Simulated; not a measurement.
**Zn2In2S5: guest atoms put in**

Aim: for Zn2In2S5, relax the crystal, test it as a host for Na and test it as a host for Mg.

Method: DFT r2SCAN, scalar-relativistic, plane waves, PAW.

1 further run of the same task is left out (set aside as unsound or not needed).

## (1) Starting point

The structure is trigonal, space group R3m (No. 160). Conventional cell: a = 3.850 Å, b = 3.850 Å, c = 46.270 Å, α = 90.00°, β = 90.00°, γ = 120.00°. Around Zn (site symmetry 3m) lie 4 S at 2.40 to 2.45 Å. Zn (site symmetry 3m) is surrounded by 4 S at 2.31 to 2.41 Å. In (site symmetry 3m) has 6 S at 2.59 to 2.61 Å as nearest neighbours. Around In (site symmetry 3m) lie 4 S at 2.40 to 2.45 Å. S (site symmetry 3m) is surrounded by 3 In at 2.40 Å. S (site symmetry 3m) is surrounded by 1 Zn at 2.41 Å and 3 In at 2.61 Å. S (site symmetry 3m) has 1 Zn at 2.45 Å and 3 In at 2.59 Å as nearest neighbours. S (site symmetry 3m) has 3 Zn at 2.40 Å as nearest neighbours. Only part of the 9 independent sites is listed.

As a file:

```cif
data_structure
_symmetry_space_group_name_H-M 'R3m:H'
_symmetry_Int_Tables_number 160
_cell_length_a 3.8500
_cell_length_b 3.8500
_cell_length_c 46.2700
_cell_angle_alpha 90.000
_cell_angle_beta 90.000
_cell_angle_gamma 120.000
_cell_volume 593.95
loop_
_atom_site_label
_atom_site_type_symbol
_atom_site_symmetry_multiplicity
_atom_site_Wyckoff_symbol
_atom_site_fract_x
_atom_site_fract_y
_atom_site_fract_z
_atom_site_occupancy
Zn1 Zn 3 a 0.00000 0.00000 0.30900 1
Zn2 Zn 3 a 0.33333 0.66667 0.14567 1
In1 In 3 a 0.66667 0.33333 0.22733 1
In2 In 3 a 0.00000 0.00000 0.07900 1
S1 S 3 a 0.33333 0.66667 0.05967 1
S2 S 3 a 0.33333 0.66667 0.19767 1
S3 S 3 a 0.00000 0.00000 0.25600 1
S4 S 3 a 0.66667 0.33333 0.32833 1
S5 S 3 a 0.00000 0.00000 0.13200 1
```

Source of the structure: the Crystallography Open Database.

## (2) Quick check of gap, pressure and forces

Contents of input.yaml:

```yaml
crystal:
  lattice:
    - [1.925, 1.1113992682, 15.4233333333]
    - [-1.925, 1.1113992682, 15.4233333333]
    - [0.0, -2.2227985364, 15.4233333333]
  atoms:
    - { symbol: Zn, position: [0.691, 0.691, 0.691] }
    - { symbol: Zn, position: [0.521, 0.521, 0.521] }
    - { symbol: In, position: [0.106, 0.106, 0.106] }
    - { symbol: In, position: [0.921, 0.921, 0.921] }
    - { symbol: S, position: [0.607, 0.607, 0.607] }
    - { symbol: S, position: [0.469, 0.469, 0.469] }
    - { symbol: S, position: [0.744, 0.744, 0.744] }
    - { symbol: S, position: [0.005, 0.005, 0.005] }
    - { symbol: S, position: [0.868, 0.868, 0.868] }
basis:
  ecutwfc: 500
kpoints:
  mp_grid: { grid: [6, 6, 6] }
hamiltonian:
  xc: r2scan
scf:
  occupations: { method: gaussian, width: 0.1 }
output:
  forces: true
  stress: true
  eigenvalues: true
```

Launch:

```sh
$ dft run input.yaml --threads 2 --pin off --max-ram 5120MiB --backend cpu --events-out ev --progress --plain --runs-dir out
```

The log of the run, shortened:

```text
Warning: RAYON_NUM_THREADS=2 ignored (pool sized by the plan → 2); use --threads N
[...]
Pseudopotentials: kind: paw
Pseudopotential: Zn, paw, valence charge 12, recommended cutoff 500 eV (meta_gga), Zn.paw
Pseudopotential: In, paw, valence charge 13, recommended cutoff 500 eV (meta_gga), In.paw
Pseudopotential: S, paw, valence charge 6, recommended cutoff 500 eV (meta_gga), S.paw
Functional definition: r2SCAN
[...]
Crystal: 9 atoms, lattice volume = 197.984 Å³
Basis set: ecut = 500 eV, 4929 PW (Γ), FFT grids on a1−a3, a2−a3, a3, exchange–correlation on 120×120×480 points (64 copies of the dense FFT grid, shifted against one another)
[...]
Entropy (-TS):   -0.003179 eV (-0.353 meV/atom)
Fermi energy:    7.399682 eV
[...]
--- Forces (eV/Å), atoms counted from 1 ---
  atom   1  Zn     0.00000000    -0.00000000    -0.74197148
  atom   2  Zn     0.00000000    -0.00000000    -1.63707146
  atom   3  In     0.00000000     0.00000000    -0.59381585
  atom   4  In     0.00000000     0.00000000     0.08013332
  atom   5  S      0.00000000    -0.00000000     0.99506864
  atom   6  S      0.00000000     0.00000000     1.54228698
  atom   7  S      0.00000000    -0.00000000    -0.38673250
  atom   8  S      0.00000000     0.00000000     0.71489990
[...]
--- Stress (GPa, compression-positive) ---
        3.087443       0.000000       0.000000
        0.000000       3.087443      -0.000000
        0.000000      -0.000000       0.092992
  P = ⅓ Tr σ = 2.0893 GPa (20.893 kbar)
--- Band table (eV; the first three rows and the last of 32) ---
[...]
```

Wall time 33 s (2 threads of Arm Neoverse V2, shared host); peak memory 0.95 GiB.

From the probe: pressure 2.1 GPa, largest force 1.64 eV/Å, gap on this mesh none (metal). Stress or forces are large, so a loose relaxation on a coarse mesh comes first.

(Continued in part 2 of 4.)
